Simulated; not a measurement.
# C₃H₅F₃O: one molecule under many settings, part 2 of 2

Gaussian basis; the settings change from run to run. The steps go on from the part before.

## Step 6: r2SCAN50/pcseg-2

This run has charge -1, multiplicity 2, atoms shaken by 0.03 Å, a grid of angular degree 23, relativity set to scalar.

Input file in.yaml:

```yaml
crystal:
  periodic: [false, false, false]
  atoms:
    - {symbol: O, position_ang: [-0.205215, -1.593940, 0.304266]}
    - {symbol: C, position_ang: [-0.186210, -0.290854, -0.197647]}
    - {symbol: F, position_ang: [-0.819141, -0.328313, -1.513294]}
    - {symbol: C, position_ang: [-1.129455, 0.522869, 0.724507]}
    - {symbol: F, position_ang: [-1.120238, 1.844562, 0.296012]}
    - {symbol: C, position_ang: [1.202521, 0.283643, -0.323810]}
    - {symbol: F, position_ang: [1.973760, -0.658376, -0.995132]}
    - {symbol: H, position_ang: [0.490271, -2.014762, -0.112728]}
    - {symbol: H, position_ang: [-0.830712, 0.477997, 1.764979]}
    - {symbol: H, position_ang: [-2.187676, 0.150002, 0.634256]}
    - {symbol: H, position_ang: [1.123514, 1.188688, -1.002970]}
    - {symbol: H, position_ang: [1.540972, 0.595101, 0.655072]}
basis:
  gaussian: {orbitals: pcseg-2, final_grid: {core_spheres: 8, valence_spheres: 7, degree: 23}}
total_charge: -1
magnetization: {spin_polarized: true, initial_magnetization: 1}
hamiltonian: {xc: {name: r2SCAN50}, pseudopotentials: {relativity: scalar}}
```

On the command line:

```bash
> dft run in.yaml --threads 4 --pin off --events-out ev --progress --plain --max-ram 11315MiB
```

Standard output (excerpt; [...] marks lines left out):

```text
Functional definition: r2SCAN50
  name "r2SCAN50"
  cite "Bursch, Neugebauer, Ehlert & Grimme, J. Chem. Phys. 156, 134105 (2022) doi:10.1063/5.0086040"
  cite "Furness, Kaplan, Ning, Perdew & Sun, J. Phys. Chem. Lett. 11, 8208 (2020) doi:10.1021/acs.jpclett.0c02405"
  cite "Furness, Kaplan, Ning, Perdew & Sun, J. Phys. Chem. Lett. 11, 9248 (2020) doi:10.1021/acs.jpclett.0c03077"
  parent r2scan
[...]
1468 factors; their error is unknown
[...]
mean field -13392.97359405 eV, -492.1827014978 hartree, gradient 1.7e-5 eV, S^2 0.750603; 6 other end points of the search recorded, 0 dependent functions left out
reference -13392.97360285 eV, -492.1827018211 hartree; 30, 29 occupied and 250, 251 virtual orbitals, 1468 factors
Total energy: -13392.97360285 eV, -492.1827018211 hartree
Relativity: scalar
```

It took 22 s on 4 threads of Arm Neoverse V2, shared host; peak memory 1.5 GiB.

⟨S²⟩ 0.751.

## Step 7: SPW92/ANO-RCC-VTZP

Options: coordinates scaled by 1.12.

Input file in.yaml:

```yaml
crystal:
  periodic: [false, false, false]
  atoms:
    - {symbol: O, position_ang: [-0.194845, -1.769622, 0.333027]}
    - {symbol: C, position_ang: [-0.245317, -0.349526, -0.245150]}
    - {symbol: F, position_ang: [-0.881773, -0.385977, -1.661204]}
    - {symbol: C, position_ang: [-1.256746, 0.561214, 0.766313]}
    - {symbol: F, position_ang: [-1.261568, 2.034009, 0.314968]}
    - {symbol: C, position_ang: [1.305714, 0.330292, -0.412785]}
    - {symbol: F, position_ang: [2.226201, -0.721782, -1.077657]}
    - {symbol: H, position_ang: [0.604890, -2.302328, -0.161828]}
    - {symbol: H, position_ang: [-0.853573, 0.501214, 1.919784]}
    - {symbol: H, position_ang: [-2.392698, 0.113298, 0.694956]}
    - {symbol: H, position_ang: [1.266452, 1.324959, -1.118801]}
    - {symbol: H, position_ang: [1.769506, 0.602539, 0.686566]}
basis:
  gaussian: {orbitals: ANO-RCC-VTZP}
hamiltonian: {xc: {name: SPW92}}
output: {forces: true}
```

Launched as before.

Standard output (excerpt; [...] marks lines left out):

```text
Functional definition: SPW92
  name "SPW92"
  cite "Dirac, Proc. Camb. Phil. Soc. 26, 376 (1930) doi:10.1017/S0305004100016108"
  cite "Slater, Phys. Rev. 81, 385 (1951) doi:10.1103/PhysRev.81.385"
  cite "Perdew & Wang, Phys. Rev. B 45, 13244 (1992) doi:10.1103/PhysRevB.45.13244"
[...]
1787 factors; their error is unknown
[...]
mean field -13306.80551496 eV, -489.0160829979 hartree, gradient 2.4e-5 eV, S^2 0.000000; 0 other end points of the search recorded, 0 dependent functions left out
[...]
reference -13306.80560194 eV, -489.0160861944 hartree; 29, 29 occupied and 251, 251 virtual orbitals, 1787 factors
Total energy: -13306.80560194 eV, -489.0160861944 hartree
Relativity: scalar
Atom 0 at    -0.194845    -1.769622     0.333027 Å, force     1.883399     2.632432    -2.964041 eV/Å
Atom 1 at    -0.245317    -0.349526    -0.245150 Å, force     0.286568    -0.910241    -0.243304 eV/Å
Atom 2 at    -0.881773    -0.385977    -1.661204 Å, force     1.667558     0.093704     3.772531 eV/Å
Atom 3 at    -1.256746     0.561214     0.766313 Å, force     0.216821     0.101540    -0.571330 eV/Å
Atom 4 at    -1.261568     2.034009     0.314968 Å, force     0.168987    -4.090395     1.136328 eV/Å
Atom 5 at     1.305714     0.330292    -0.412785 Å, force    -0.218640    -0.710187    -0.338286 eV/Å
Atom 6 at     2.226201    -0.721782    -1.077657 Å, force    -2.568924     2.631480     1.824213 eV/Å
Atom 7 at     0.604890    -2.302328    -0.161828 Å, force    -2.345320     2.098741     1.277911 eV/Å
Atom 8 at    -0.853573     0.501214     1.919784 Å, force    -0.794273     0.318499    -2.770529 eV/Å
Atom 9 at    -2.392698     0.113298     0.694956 Å, force     2.655858     1.214040    -0.030652 eV/Å
Atom 10 at     1.266452     1.324959    -1.118801 Å, force     0.087446    -2.502292     1.467334 eV/Å
Atom 11 at     1.769506     0.602539     0.686566 Å, force    -1.039480    -0.877320    -2.560174 eV/Å
Dipole moment:     0.155925    -0.001951     0.535346 e Å
```

Wall time 4.9 s (4 threads of Arm Neoverse V2, shared host); peak memory 0.61 GiB.

Largest force 4.389 eV/Å, dipole 2.68 D.

## Step 8: r2SCANh/aug-cc-pVDZ

This run has multiplicity 3, D3(BJ) with three-body dispersion.

Input file in.yaml:

```yaml
crystal:
  periodic: [false, false, false]
  atoms:
    - {symbol: O, position_ang: [-0.173969, -1.580020, 0.297346]}
    - {symbol: C, position_ang: [-0.219033, -0.312077, -0.218884]}
    - {symbol: F, position_ang: [-0.787297, -0.344622, -1.483218]}
    - {symbol: C, position_ang: [-1.122095, 0.501084, 0.684208]}
    - {symbol: F, position_ang: [-1.126400, 1.816079, 0.281222]}
    - {symbol: C, position_ang: [1.165816, 0.294904, -0.368558]}
    - {symbol: F, position_ang: [1.987679, -0.644448, -0.962194]}
    - {symbol: H, position_ang: [0.540080, -2.055650, -0.144489]}
    - {symbol: H, position_ang: [-0.762119, 0.447513, 1.714093]}
    - {symbol: H, position_ang: [-2.136338, 0.101159, 0.620497]}
    - {symbol: H, position_ang: [1.130761, 1.182999, -0.998929]}
    - {symbol: H, position_ang: [1.579916, 0.537981, 0.613005]}
basis:
  gaussian: {orbitals: aug-cc-pVDZ}
magnetization: {spin_polarized: true, initial_magnetization: 2}
hamiltonian: {xc: {name: r2SCANh}, dispersion: d3bjatm}
```

Same command.

Standard output (excerpt; [...] marks lines left out):

```text
Functional definition: r2SCANh
  name "r2SCANh"
  cite "Bursch, Neugebauer, Ehlert & Grimme, J. Chem. Phys. 156, 134105 (2022) doi:10.1063/5.0086040"
  cite "Furness, Kaplan, Ning, Perdew & Sun, J. Phys. Chem. Lett. 11, 8208 (2020) doi:10.1021/acs.jpclett.0c02405"
  cite "Furness, Kaplan, Ning, Perdew & Sun, J. Phys. Chem. Lett. 11, 9248 (2020) doi:10.1021/acs.jpclett.0c03077"
  parent r2scan
[...]
1741 factors; their error is unknown
[...]
mean field -13377.28467589 eV, -491.6061443898 hartree, gradient 2.6e-5 eV, S^2 2.004972; 10 other end points of the search recorded, 0 dependent functions left out
reference -13377.28471270 eV, -491.6061457424 hartree; 30, 28 occupied and 176, 178 virtual orbitals, 1741 factors
Total energy: -13377.34556344 eV, -491.6083819661 hartree
```

It took 31 s on 4 threads of Arm Neoverse V2, shared host; peak memory 1.2 GiB.

⟨S²⟩ 2.005.

## Step 9: revPBE/cc-pVTZ

This run has density fitting with def2-universal-jkfit, D4 dispersion, the search for lower states set to full.

in.yaml, as its differences from that of step 8:

```diff
@@ -16,4 +16,4 @@
 basis:
-  gaussian: {orbitals: aug-cc-pVDZ}
-magnetization: {spin_polarized: true, initial_magnetization: 2}
-hamiltonian: {xc: {name: r2SCANh}, dispersion: d3bjatm}
+  gaussian: {orbitals: cc-pVTZ, fitting: {mean_field: def2-universal-jkfit}}
+hamiltonian: {xc: {name: revPBE}, dispersion: d4}
+scf: {lower_state_search: full}
```

The command is unchanged.

Standard output:

```text
Functional definition: revPBE
  name "revPBE"
  cite "Zhang & Yang, Phys. Rev. Lett. 80, 890 (1998) doi:10.1103/PhysRevLett.80.890"
  cite "Perdew, Burke & Ernzerhof, Phys. Rev. Lett. 77, 3865 (1996) doi:10.1103/PhysRevLett.77.3865"
  parameter kappa = 1.245
  parameter beta = 0.06672455060314922
  exchange = pbe_x(kappa = kappa, mu = beta*pi^2/3)
  correlation = pbe_c(beta = beta)
623 factors; integrals over basis functions are off by at most 9.3e-1 eV
mean field evaluation 1: about -13382.9795 eV, gradient 6.5e1 eV
mean field evaluation 2: about -13382.9746 eV, gradient 6.5e1 eV
mean field evaluation 4: about -13389.9074 eV, gradient 1.9e1 eV
mean field evaluation 8: about -13390.4811 eV, gradient 8.0e-2 eV
mean field evaluation 16: about -13390.4814 eV, gradient 1.7e-4 eV
mean field -13390.48137825 eV, -492.0911142563 hartree, gradient 3.9e-5 eV, S^2 0.000000; 0 other end points of the search recorded, 0 dependent functions left out
reference -13390.48142033 eV, -492.0911158029 hartree; 29, 29 occupied and 251, 251 virtual orbitals, 623 factors
Total energy: -13391.26256608 eV, -492.1198223797 hartree
```

Wall time 2 s (4 threads of Arm Neoverse V2, shared host).

## Step 10: PBE0-DH/ANO-RCC-VTZP

This run has the search for lower states set to off.

in.yaml, as its differences from that of step 9:

```diff
@@ -16,4 +16,5 @@
 basis:
-  gaussian: {orbitals: cc-pVTZ, fitting: {mean_field: def2-universal-jkfit}}
-hamiltonian: {xc: {name: revPBE}, dispersion: d4}
-scf: {lower_state_search: full}
+  gaussian: {orbitals: ANO-RCC-VTZP}
+hamiltonian: {xc: {name: PBE0-DH}}
+scf: {lower_state_search: off}
+output: {forces: true}
```

Launched as before.

Standard output (excerpt; [...] marks lines left out):

```text
Functional definition: PBE0-DH
  name "PBE0-DH"
  cite "Brémond & Adamo, J. Chem. Phys. 135, 024106 (2011) doi:10.1063/1.3604569"
  cite "Perdew, Burke & Ernzerhof, Phys. Rev. Lett. 77, 3865 (1996) doi:10.1103/PhysRevLett.77.3865"
[...]
1654 factors; integrals over basis functions are off by at most 1.1e-3 eV
[...]
mean field -13386.33299185 eV, -491.9386638680 hartree, gradient 7.4e-6 eV, S^2 0.000000; 0 other end points of the search recorded, 0 dependent functions left out
7 core orbitals not correlated: weight in the atoms' cores, before any rotation towards them, 1.000 or more for the frozen orbitals, at most 0.000 for the correlated occupied ones
reference -13386.33302766 eV, -491.9386651839 hartree; 22, 22 occupied and 251, 251 virtual orbitals, 1654 factors
second order -48.93123089 eV of doubles, -0.00000000 eV of singles
[...]
Atom 3 at    -1.122095     0.501084     0.684208 Å, force    -0.027762     0.052353    -0.009600 eV/Å
Atom 4 at    -1.126400     1.816079     0.281222 Å, force     0.011052    -0.283394     0.074651 eV/Å
Atom 5 at     1.165816     0.294904    -0.368558 Å, force     0.054094    -0.040479    -0.034015 eV/Å
Atom 6 at     1.987679    -0.644448    -0.962194 Å, force    -0.189483     0.192582     0.129735 eV/Å
Atom 7 at     0.540080    -2.055650    -0.144489 Å, force    -0.250076     0.156360     0.147079 eV/Å
Atom 8 at    -0.762119     0.447513     1.714093 Å, force    -0.052183     0.021001    -0.176093 eV/Å
Atom 9 at    -2.136338     0.101159     0.620497 Å, force     0.171760     0.079914     0.002575 eV/Å
Atom 10 at     1.130761     1.182999    -0.998929 Å, force     0.008326    -0.157124     0.093575 eV/Å
Atom 11 at     1.579916     0.537981     0.613005 Å, force    -0.061223    -0.055826    -0.163267 eV/Å
Dipole moment:     0.170327    -0.001794     0.379197 e Å
Checks for a lower state left out: starts, cluster_reference, orbital_swaps, neighbouring_geometries, increment
```

Wall time 36 s (4 threads of Arm Neoverse V2, shared host); peak memory 1.3 GiB.

Largest force 0.372 eV/Å, dipole 2.00 D.

## Step 11: All runs side by side

| level | charge | multiplicity | geometry | functions | energy (eV) | time |
| --- | --- | --- | --- | --- | --- | --- |
| LC-wPBE/def2-TZVP | 0 | 1 | scaled | 247 | -13385.472 | 20 s |
| B2GP-PLYP/aug-cc-pVDZ | 0 | 1 | relaxed, point charge | 206 | -13378.602 | 14 s |
| PBE0/cc-pVDZ | 0 | 1 | relaxed | 123 | -13376.945 | 1.6 s |
| PBE0/cc-pVTZ-DK | 0 | 1 | shaken | 280 | -13390.782 | 4.5 s |
| r2SCAN50/pcseg-2 | -1 | 2 | shaken | 280 | -13392.974 | 22 s |
| SPW92/ANO-RCC-VTZP | 0 | 1 | scaled | 280 | -13306.806 | 4.9 s |
| r2SCANh/aug-cc-pVDZ | 0 | 3 | relaxed | 206 | -13377.346 | 31 s |
| revPBE/cc-pVTZ | 0 | 1 | relaxed | 280 | -13391.263 | 2 s |
| PBE0-DH/ANO-RCC-VTZP | 0 | 1 | relaxed | 280 | -13392.449 | 36 s |

## Step 12: Summary of results

This closing draws on all 2 parts.

```
                                         quantity                       value
                                             runs                           9
                                         quickest         PBE0/cc-pVDZ, 1.6 s
                                          slowest  PBE0-DH/ANO-RCC-VTZP, 36 s
spread of total energies, same state and geometry                     15.5 eV
                  dipole, same state and geometry              1.80 to 2.00 D
```

What this shows: PBE0-DH/ANO-RCC-VTZP took 23 times as long as PBE0/cc-pVDZ. The jobs differ in tasks and options as well as level. At the PBE0-D4/def2-TZVP geometry and in the same state, the sound runs without point charges leave forces up to 0.37 eV/Å (PBE0-DH/ANO-RCC-VTZP), against 7.2 eV/Å where the atoms were moved.
